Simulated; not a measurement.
# Ti6Co: a trial structure relaxed, part 3 of 4

Aim: relax a trial structure of Ti6Co and see where it ends.

DFT PBE, scalar-relativistic, plane waves, PAW. Earlier steps stand in the parts before.

### 4 Full relaxation

The end of the coarse run is made exact in the group found at a tolerance of 0.06 Å and reduced to its primitive cell.

The input, input.yaml:

```yaml
crystal:
  lattice:
    - [5.7736779978, 0.0, 0.0]
    - [0.0, 5.7736779978, 0.0]
    - [0.0, 0.0, 5.7736779978]
  atoms:
    - { symbol: Ti, position: [0.8269384598, 0.5, 0.5] }
    - { symbol: Ti, position: [0.1730615402, 0.5, 0.5] }
    - { symbol: Ti, position: [0.5, 0.5, 0.8269384598] }
    - { symbol: Ti, position: [0.5, 0.5, 0.1730615402] }
    - { symbol: Ti, position: [0.5, 0.1730615402, 0.5] }
    - { symbol: Ti, position: [0.5, 0.8269384598, 0.5] }
    - { symbol: Co, position: [0.0, 0.0, 0.0], spin: 2.56 }
basis:
  ecutwfc: 420
kpoints:
  mp_grid: { grid: [8, 8, 8] }
hamiltonian:
  xc: pbe
scf:
  occupations: { method: gaussian, width: 0.1 }
output:
  forces: true
  stress: true
  eigenvalues: true
  populations: true
magnetization:
  spin_polarized: true
relax:
  adjacent_minimum: "off"
  f_tol: 0.01
  max_steps: 80
  cell: { stress_tol: 0.05 }
```

Started as:

```bash
$ dft run input.yaml --threads 1 --pin off --max-ram 2560MiB --backend cpu --events-out ev --progress --plain --runs-dir out
```

The program printed:

```text
Warning: RAYON_NUM_THREADS=1 ignored (pool sized by the plan → 1); use --threads N
Engine: dft, x86_64-unknown-linux-gnu
Pseudopotentials: kind: paw
Pseudopotential: Ti, paw, valence charge 12, recommended cutoff 420 eV (normal), Ti.paw
Pseudopotential: Co, paw, valence charge 17, recommended cutoff 420 eV (normal), Co.paw
Functional definition: PBE
  parameter kappa = 0.804
  parameter beta = 0.06672455060314922
  exchange = pbe_x(kappa = kappa, mu = beta*pi^2/3)
  correlation = pbe_c(beta = beta)
Crystal: 7 atoms, lattice volume = 192.468 Å³
Basis set: ecut = 420 eV, 3791 PW (Γ), exchange–correlation on 80×80×80 points (8 copies of the dense FFT grid, shifted against one another)
Bands: 55, of which v1, the nominal top of the filled ones, is band 45 counted from 1 (44 counted from 0)
Symmetry: 48 space group operations
Space group: Pm-3m (ITA 221), of the structure as read, at distance tolerance 5.8e-5 Å
Magnetic group: BNS 221.92 (UNI 1594), of the structure as read, at distance tolerance 5.8e-5 Å
k-points: 35 of 512
Non-local potential: Ti, projectors of the file, l = 0: 3, l = 1: 2, l = 2: 3, l = 3: 1
Non-local potential: Co, projectors of the file, l = 0: 3, l = 1: 2, l = 2: 3, l = 3: 1
PAW form: soft (Blöchl's): semilocal exchange-correlation on the pseudo side does not see the compensation charge
PAW one-centre angular grid: Ti, 590 points (default); XC on 64 Gauss nodes
PAW one-centre angular grid: Co, 590 points (default); XC on 64 Gauss nodes
Initial density: superposition of atomic densities (chi_scale 0.1, normalization cell)
Starting moments: Σ|m| = 2.56 μB on 1 of 7 sites
Initial wavefunctions: pseudopotential atomic-orbital guess
Functional: x = pbe(κ = 0.804, μ = 0.2195149727645171), c = pbe(β = 0.06672455060314922)
SCF iter   1: F=—  HF=-20114.488220 eV  |F-HF|=—  |Δ(HF+E_count)|=         —  Δρ=6.60e-2 (↑4.81e-2 ↓6.60e-2)  dr2=5.61e1  dr2_m=1.21e0  M=2.986 μB ∫|m|=3.408 μB  β_m=0.30  ethr=3.10e-3  ⟨swp⟩=6.6  Hψ=13775  notcnv=0
Mixer restart at iter 1: flushing history
preconditioner: auto → Kerker (q_TF=auto, 2.399 Å⁻¹)  [metal: Δε(μ)=0.002 eV  Ē_g=2.067 eV  σ=0.100 eV  W_gap=0.01  n_scr=32 (ndim 8)  ℏωp=15.4 eV  f_vac=0.006  D(μ)=27.00/eV (n_scr^D=436)]
spin=Collinear: Kerker preconditioning applied to the charge; magnetization (m = ρ↑ − ρ↓) channel mixes plain (no charge-response kernel on spin).
SCF iter   2: F=—  HF=-20109.543680 eV  |F-HF|=—  |Δ(HF+E_count)|=    4.94e0  Δρ=2.74e-2 (↑2.72e-2 ↓2.74e-2)  dr2=1.67e1  dr2_m=2.07e-1  M=2.644 μB ∫|m|=3.102 μB  β_m=0.40  ethr=3.10e-3  ⟨swp⟩=4.1  Hψ=8949  notcnv=0  defer=100
SCF iter   3: F=—  HF=-20107.472743 eV  |F-HF|=—  |Δ(HF+E_count)|=    2.07e0  Δρ=1.43e-2 (↑1.20e-2 ↓1.43e-2)  dr2=4.28e0  dr2_m=3.18e-2  M=2.422 μB ∫|m|=3.080 μB  β_m=0.48  ethr=3.10e-3  ⟨swp⟩=3.0  Hψ=8215  notcnv=0  defer=71
SCF iter   4: F=—  HF=-20106.822626 eV  |F-HF|=—  |Δ(HF+E_count)|=   6.50e-1  Δρ=2.15e-2 (↑4.25e-3 ↓2.15e-2)  dr2=8.77e-1  dr2_m=1.88e-1  M=2.075 μB ∫|m|=2.843 μB  β_m=0.51  ethr=3.10e-3  ⟨swp⟩=2.8  Hψ=6050  notcnv=0  defer=73
SCF iter   5: F=—  HF=-20106.996294 eV  |F-HF|=—  |Δ(HF+E_count)|=   1.74e-1  Δρ=1.12e-2 (↑5.93e-3 ↓1.12e-2)  dr2=2.22e-1  dr2_m=1.08e-1  M=1.935 μB ∫|m|=2.856 μB  β_m=0.76  ethr=9.85e-4  ⟨swp⟩=2.4  Hψ=8158  notcnv=0  defer=77
SCF iter   6: F=—  HF=-20107.020304 eV  |F-HF|=—  |Δ(HF+E_count)|=         —  Δρ=2.18e-3 (↑1.91e-3 ↓2.18e-3)  dr2=2.08e-2  dr2_m=2.77e-4  M=1.748 μB ∫|m|=2.903 μB  β_m=0.76  ethr=2.50e-4  ⟨swp⟩=2.8  Hψ=6262  notcnv=0  defer=92
Mixer restart at iter 6: flushing history
SCF iter   7: F=—  HF=-20107.032061 eV  |F-HF|=—  |Δ(HF+E_count)|=   1.18e-2  Δρ=1.49e-3 (↑6.11e-4 ↓1.49e-3)  dr2=7.22e-3  dr2_m=1.00e-3  M=1.709 μB ∫|m|=2.978 μB  β_m=0.88  ethr=2.33e-5  ⟨swp⟩=2.0  Hψ=7918  notcnv=0  defer=83
SCF iter   8: F=—  HF=-20107.034018 eV  |F-HF|=—  |Δ(HF+E_count)|=   1.96e-3  Δρ=7.54e-4 (↑3.51e-4 ↓7.54e-4)  dr2=2.99e-3  dr2_m=3.38e-4  M=1.626 μB ∫|m|=3.082 μB  β_m=0.91  ethr=8.11e-6  ⟨swp⟩=2.1  Hψ=6962  notcnv=0  defer=88
SCF iter   9: F=—  HF=-20107.034309 eV  |F-HF|=—  |Δ(HF+E_count)|=   2.91e-4  Δρ=1.20e-3 (↑7.43e-4 ↓1.20e-3)  dr2=4.27e-3  dr2_m=5.40e-4  M=1.546 μB ∫|m|=3.140 μB  β_m=0.87  ethr=3.36e-6  ⟨swp⟩=3.3  Hψ=8300  notcnv=0  defer=83
SCF iter  10: F=—  HF=-20107.034596 eV  |F-HF|=—  |Δ(HF+E_count)|=   2.87e-4  Δρ=6.67e-4 (↑5.11e-4 ↓6.67e-4)  dr2=1.24e-3  dr2_m=2.41e-4  M=1.541 μB ∫|m|=3.158 μB  β_m=0.87  ethr=3.36e-6  ⟨swp⟩=2.0  Hψ=7226  notcnv=0  defer=88
SCF iter  11: F=—  HF=-20107.035140 eV  |F-HF|=—  |Δ(HF+E_count)|=   5.44e-4  Δρ=6.99e-4 (↑4.47e-4 ↓6.99e-4)  dr2=1.18e-3  dr2_m=2.20e-4  M=1.462 μB ∫|m|=3.223 μB  β_m=0.82  ethr=1.39e-6  ⟨swp⟩=2.0  Hψ=7626  notcnv=0  defer=88
SCF iter  12: F=—  HF=-20107.035626 eV  |F-HF|=—  |Δ(HF+E_count)|=   4.86e-4  Δρ=3.40e-4 (↑2.87e-4 ↓3.40e-4)  dr2=1.09e-4  dr2_m=1.52e-4  M=1.344 μB ∫|m|=3.354 μB  β_m=0.93  ethr=1.32e-6  ⟨swp⟩=2.0  Hψ=5078  notcnv=0  defer=88
SCF iter  13: F=—  HF=-20107.036025 eV  |F-HF|=—  |Δ(HF+E_count)|=   3.99e-4  Δρ=2.50e-4 (↑2.50e-4 ↓2.29e-4)  dr2=5.67e-5  dr2_m=8.68e-5  M=1.240 μB ∫|m|=3.461 μB  β_m=0.43  ethr=1.23e-7  ⟨swp⟩=2.9  Hψ=7390  notcnv=0  defer=88
SCF iter  14: F=—  HF=-20107.036301 eV  |F-HF|=—  |Δ(HF+E_count)|=   2.75e-4  Δρ=1.68e-4 (↑1.68e-4 ↓1.45e-4)  dr2=2.39e-6  dr2_m=4.26e-5  M=1.144 μB ∫|m|=3.558 μB  β_m=0.85  ethr=6.37e-8  ⟨swp⟩=3.1  Hψ=7298  notcnv=0  defer=88
SCF iter  15: F=—  HF=-20107.036553 eV  |F-HF|=—  |Δ(HF+E_count)|=   2.52e-4  Δρ=1.50e-5 (↑1.27e-5 ↓1.50e-5)  dr2=1.54e-6  dr2_m=1.39e-7  M=0.960 μB ∫|m|=3.746 μB  β_m=0.93  ethr=2.68e-9  ⟨swp⟩=5.2  Hψ=11656  notcnv=0  defer=88
SCF iter  16: F=—  HF=-20107.036554 eV  |F-HF|=—  |Δ(HF+E_count)|=   7.84e-7  Δρ=9.47e-6 (↑5.83e-6 ↓9.47e-6)  dr2=4.04e-7  dr2_m=4.56e-8  M=0.958 μB ∫|m|=3.749 μB  β_m=0.96  ethr=1.73e-9  ⟨swp⟩=2.0  Hψ=5357  notcnv=0  defer=88
SCF iter  17: F=—  HF=-20107.036554 eV  |F-HF|=—  |Δ(HF+E_count)|=   2.59e-7  Δρ=5.36e-6 (↑2.71e-6 ↓5.36e-6)  dr2=1.24e-7  dr2_m=7.24e-9  M=0.956 μB ∫|m|=3.751 μB  β_m=0.98  ethr=4.54e-10  ⟨swp⟩=2.3  Hψ=5096  notcnv=0  defer=88
SCF iter  18: F=—  HF=-20107.036554 eV  |F-HF|=—  |Δ(HF+E_count)|=   1.67e-8  Δρ=2.14e-6 (↑1.35e-6 ↓2.14e-6)  dr2=1.40e-8  dr2_m=2.69e-9  M=0.954 μB ∫|m|=3.752 μB  β_m=0.88  ethr=1.39e-10  ⟨swp⟩=3.1  Hψ=7219  notcnv=0  defer=88
iter 19 did not close the SCF: its close was put off until two iterations running show no level that it waits for move by more than its bar (scf_convergence_deferred on its scf_iter line)
SCF iter  19: F=-20107.036554 eV  HF=-20107.036554 eV  |F-HF|=5.28e-10  |Δ(HF+E_count)|=   1.38e-8  Δρ=5.58e-7 (↑4.98e-7 ↓5.58e-7)  dr2=7.32e-10  dr2_m=3.55e-10  M=0.956 μB ∫|m|=3.751 μB  β_m=0.94  ethr=1.58e-11  ⟨swp⟩=9.1  Hψ=16894  notcnv=0
iter 20 did not close the SCF: its close was put off until two iterations running show no level that it waits for move by more than its bar (scf_convergence_deferred on its scf_iter line)
SCF iter  20: F=-20107.036554 eV  HF=-20107.036554 eV  |F-HF|=3.23e-9  |Δ(HF+E_count)|=   1.79e-9  Δρ=1.25e-6 (↑2.51e-7 ↓1.25e-6)  dr2=3.91e-9  dr2_m=6.31e-10  M=0.956 μB ∫|m|=3.751 μB  β_m=0.97  ethr=1.00e-12  ⟨swp⟩=1.0  Hψ=11291  notcnv=0
SCF iter  21: F=-20107.036554 eV  HF=-20107.036554 eV  |F-HF|=1.32e-9  |Δ(HF+E_count)|=  2.55e-10  Δρ=6.95e-7 (↑2.47e-7 ↓6.95e-7)  dr2=1.39e-9  dr2_m=1.09e-10  M=0.956 μB ∫|m|=3.751 μB  ethr=1.00e-12  ⟨swp⟩=1.0  Hψ=9973  notcnv=0
the search or the solves at the SCF's close seem to have found levels that the self-consistency loop had missed (the run counts 1). By its estimate they hold under 1e-12 electrons; where the run keeps them, the occupations were computed again with them
SCF 1 converged in 21 iterations: F = -20107.036554 eV  dr2 = 1.39e-9
relax step   1: F+E_penalty+E_count = -20107.03655394 eV  Δ(F+E_penalty+E_count) = +0.000e0 eV  max|allowed force component| = 3.181e-2 eV/Å  Δτ_max = 0.0000 Å  P = -0.045 GPa  Ω = 192.468 Å³  (21 SCF iters, dr2 threshold 1.00e-7 eV, accepted)
[... 15 lines left out ...]
relax step   2: F+E_penalty+E_count = -20107.03669046 eV  Δ(F+E_penalty+E_count) = -1.365e-4 eV  max|allowed force component| = 2.965e-2 eV/Å  Δτ_max = 0.0006 Å  P = -0.039 GPa  Ω = 192.397 Å³  energy of the carried Pulay correction = +1.383e-5 eV  (7 SCF iters, dr2 threshold 6.33e-8 eV, accepted)
[... 20 lines left out ...]
relax step   3: F+E_penalty+E_count = -20107.03713212 eV  Δ(F+E_penalty+E_count) = -4.417e-4 eV  max|allowed force component| = 2.417e-2 eV/Å  Δτ_max = 0.0080 Å  P = -0.054 GPa  Ω = 192.039 Å³  energy of the carried Pulay correction = +8.368e-5 eV  (13 SCF iters, dr2 threshold 5.49e-8 eV, accepted)
[... 16 lines left out ...]
relax step   4: F+E_penalty+E_count = -20107.03736019 eV  Δ(F+E_penalty+E_count) = -2.281e-4 eV  max|allowed force component| = 2.726e-4 eV/Å  Δτ_max = 0.0028 Å  P = -0.021 GPa  Ω = 191.976 Å³  energy of the carried Pulay correction = +9.600e-5 eV  (11 SCF iters, dr2 threshold 3.65e-8 eV, accepted)
[... 13 lines left out ...]
relax step   5: F+E_penalty+E_count = -20107.03726519 eV  Δ(F+E_penalty+E_count) = +9.500e-5 eV  max|allowed force component| = 2.817e-4 eV/Å  Δτ_max = 0.0000 Å  P = -0.021 GPa  Ω = 191.976 Å³  stress off target by 2.06e-2 GPa  SCF on the basis re-selected at this cell (its energy is not comparable with the rows above)  (7 SCF iters)
basis re-selected at this cell: Δ(F+E_penalty+E_count) = +9.500e-5 eV, ΔP = +0.001 GPa vs the last step (what re-selecting the basis moved, of the pressure what is left beyond the Pulay correction that the steps carried, after the strain that the cell walked since its last selection, with what the two solves' SCF thresholds leave and, on support functions, any second-order correction that the steps lacked; it is no measure of the basis error at this ecutwfc). This SCF's stress stands 2.06e-2 GPa from its target on what of the cell is left free (relax.cell.stress_tol is 5.00e-2 GPa) and its largest allowed force component is 2.82e-4 eV/Å (relax.f_tol is 1.00e-2 eV/Å): within both
SCF converged after 7 iterations
Magnetization: 1.1114 μB (45.0557 up, 43.9443 down)
Absolute magnetization: 3.5892 μB (∫|ρ↑−ρ↓|, with the PAW one-centre terms)
Spin contamination: 1.1399 ħ² per cell (⟨S²⟩ above its minimum at these occupations)
Per-site moments (μB) at R_I (Å): [(-0.07953978162288676, 0.8188453292781165), (-0.07953978162288673, 0.8188453292781165), (-0.07953978162288677, 0.8188453292781165), (-0.07953978162288691, 0.8188453292781165), (-0.07953978162288683, 0.8188453292781165), (-0.07953978162288695, 0.8188453292781165), (2.3345565195525833, 1.731735114182169)]
Free energy (F): -20107.037265 eV
Harris-Foulkes:  -20107.037265 eV  (|F-HF|=2.91e-11)
Internal energy: -20106.966961 eV  (E = F + TS)
E sigma→0 (E₀):  -20107.002113 eV
Entropy (-TS):   -0.070305 eV (-10.044 meV/atom)
Fermi energy:    6.719554 eV
--- Per-component energies (eV) ---
  E_band       = -1839.277900
  E_kinetic    = 2100.792521
  E_local      = -12726.149189  (includes V_loc(G=0)·N_el)
  E_nonlocal   = 546.392264
  E_hartree    = 5358.474493
  E_xc         = -731.295569
  E_vxc        = -919.983811  (∫ρ·V_xc dr)
  E_paw        = -7827.629363  (= ΣΔE_a)
  E_vpaw       = -1557.279530  (= ΣTr[D̂ρ^β])
  E_aug_tail   = 0.000808  (compensation charges beyond the density's cutoff)
  E_ewald      = -6827.552927
  E_smearing   = -0.070305  (= −TS)
  E_closure    = -0.000000  (closes the sum)
  Σ components = -20107.037265   (vs F -20107.037265, Δ=0.00e0)
--- Forces (eV/Å), atoms counted from 1 ---
  atom   1  Ti    -0.00028171    -0.00000000    -0.00000000
  atom   2  Ti     0.00028171     0.00000000     0.00000000
  atom   3  Ti    -0.00000000    -0.00000000    -0.00028171
  atom   4  Ti     0.00000000     0.00000000     0.00028171
  atom   5  Ti     0.00000000     0.00028171    -0.00000000
  atom   6  Ti    -0.00000000    -0.00028171     0.00000000
  atom   7  Co     0.00000000    -0.00000000    -0.00000000
  max |Σ_I F_I| component: 9.25e-18 eV/Å
--- Stress (GPa, compression-positive) ---
       -0.020554       0.000000       0.000000
        0.000000      -0.020554      -0.000000
       -0.000000      -0.000000      -0.020554
  P = ⅓ Tr σ = -0.0206 GPa (-0.206 kbar)
--- Band table (eV; the first three rows and the last of 70) ---
  k-point 0 ↑: bands = ["-89.4473", "-52.7606", "-52.7606", "-52.7606", "-50.0756", "-49.9344", "-49.9344", "-49.1128", "-49.1128", "-49.1128", "-27.8643", "-27.2767", "-27.2767", "-26.2098", "-26.2098", "-26.2098", "-26.0965", "-26.0965", "-26.0965", "-25.8266", "-25.8266", "-25.8266", "-25.4103", "-25.4103", "-25.4103", "-24.3270", "-24.3270", "-24.3270", "2.4724", "3.5670", "3.8024", "3.8024", "4.7169", "4.7169", "4.7169", "5.1368", "5.1368", "5.1368", "5.8647", "5.8647", "6.3945", "6.3945", "6.3945", "6.6313", "6.6313", "6.6313", "7.0412", "7.1010", "7.1010", "7.1010", "7.6539", "7.7311", "7.7311", "8.5162", "8.5162"]
[... 3 lines left out ...]
--- Relaxed structure (4 steps of the walk, 4 accepted, 1 SCFs on fresh bases) ---
  F+E_penalty+E_count = -20107.03726519 eV   max|allowed force component| = 2.817e-4 eV/Å   (the final SCF, on the basis selected at the relaxed cell)
  cell:  # Å, volume = 191.9761 Å³
    - [5.768759371102583, 8.209276387950593e-33, 4.012354050806741e-36]
    - [8.214291830514101e-33, 5.768759371102583, 0.0]
    - [1.3040150665121909e-35, 1.0030885127016853e-36, 5.768759371102583]
  atoms:
    - { symbol: Ti, position: [0.8279457108167297, 0.49999999999999994, 0.49999999999999994] }
    - { symbol: Ti, position: [0.17205428918327012, 0.49999999999999994, 0.49999999999999994] }
    - { symbol: Ti, position: [0.49999999999999994, 0.49999999999999994, 0.8279457108167297] }
    - { symbol: Ti, position: [0.49999999999999994, 0.49999999999999994, 0.17205428918327012] }
    - { symbol: Ti, position: [0.49999999999999994, 0.17205428918327012, 0.49999999999999994] }
    - { symbol: Ti, position: [0.49999999999999994, 0.8279457108167297, 0.49999999999999994] }
    - { symbol: Co, position: [4.2921970972349676e-20, 8.584394194469676e-20, -5.3652463715434815e-21] }
--- Löwdin populations: 7 sites ---
  site symbol       q [e]    m [muB]
     0     Ti     11.9288    -0.1877
     1     Ti     11.9288    -0.1877
     2     Ti     11.9288    -0.1877
     3     Ti     11.9288    -0.1877
     4     Ti     11.9288    -0.1877
     5     Ti     11.9288    -0.1877
     6     Co     16.6250     2.3585
  spilling = 0.009012 (of n_electrons = 89.000000)
```

It took 3.8 min on 1 thread of Intel Xeon 6975P-C (Granite Rapids), shared host; peak memory 0.86 GiB.

Step by step:

| step | energy from step 1 (eV/cell) | largest force component (eV/Å) | pressure (GPa) | volume (Å³) |
| --- | --- | --- | --- | --- |
| 1 | 0.0000 | 0.0318 | -0.05 | 192.47 |
| 2 | -0.0001 | 0.0296 | -0.04 | 192.40 |
| 3 | -0.0006 | 0.0242 | -0.05 | 192.04 |
| 4 | -0.0008 | 0.0003 | -0.02 | 191.98 |
| 5 | -0.0007 | 0.0003 | -0.02 | 191.98 |

Step 1 is the start. Step 5 repeats the geometry before it on a plane-wave basis chosen anew for that cell, so its energy need not be comparable with the rows above.

|  | before | after | change |
| --- | --- | --- | --- |
| a (Å) | 5.774 | 5.769 | -0.1 % |
| b (Å) | 5.774 | 5.769 | -0.1 % |
| c (Å) | 5.774 | 5.769 | -0.1 % |
| volume (Å³/atom) | 27.50 | 27.43 | -0.3 % |
| shortest distance (Å) | 1.998 | 1.985 | -0.7 % |
| space group (0.01 Å) | Pm-3m | Pm-3m | same |

The run keeps the 48 symmetry operations of the start, so it could not have lowered the symmetry.

Per atom:

```tsv
atom	moment in the atom's sphere (μB)	Löwdin electrons
Ti1	-0.08	11.93
Ti2	-0.08	11.93
Ti3	-0.08	11.93
Ti4	-0.08	11.93
Ti5	-0.08	11.93
Ti6	-0.08	11.93
Co7	2.33	16.62
```

The Löwdin counts miss 0.80 of the 89 electrons, which the atomic orbitals do not span, so they are no charges.

(Part 3 of 4 ends here.)
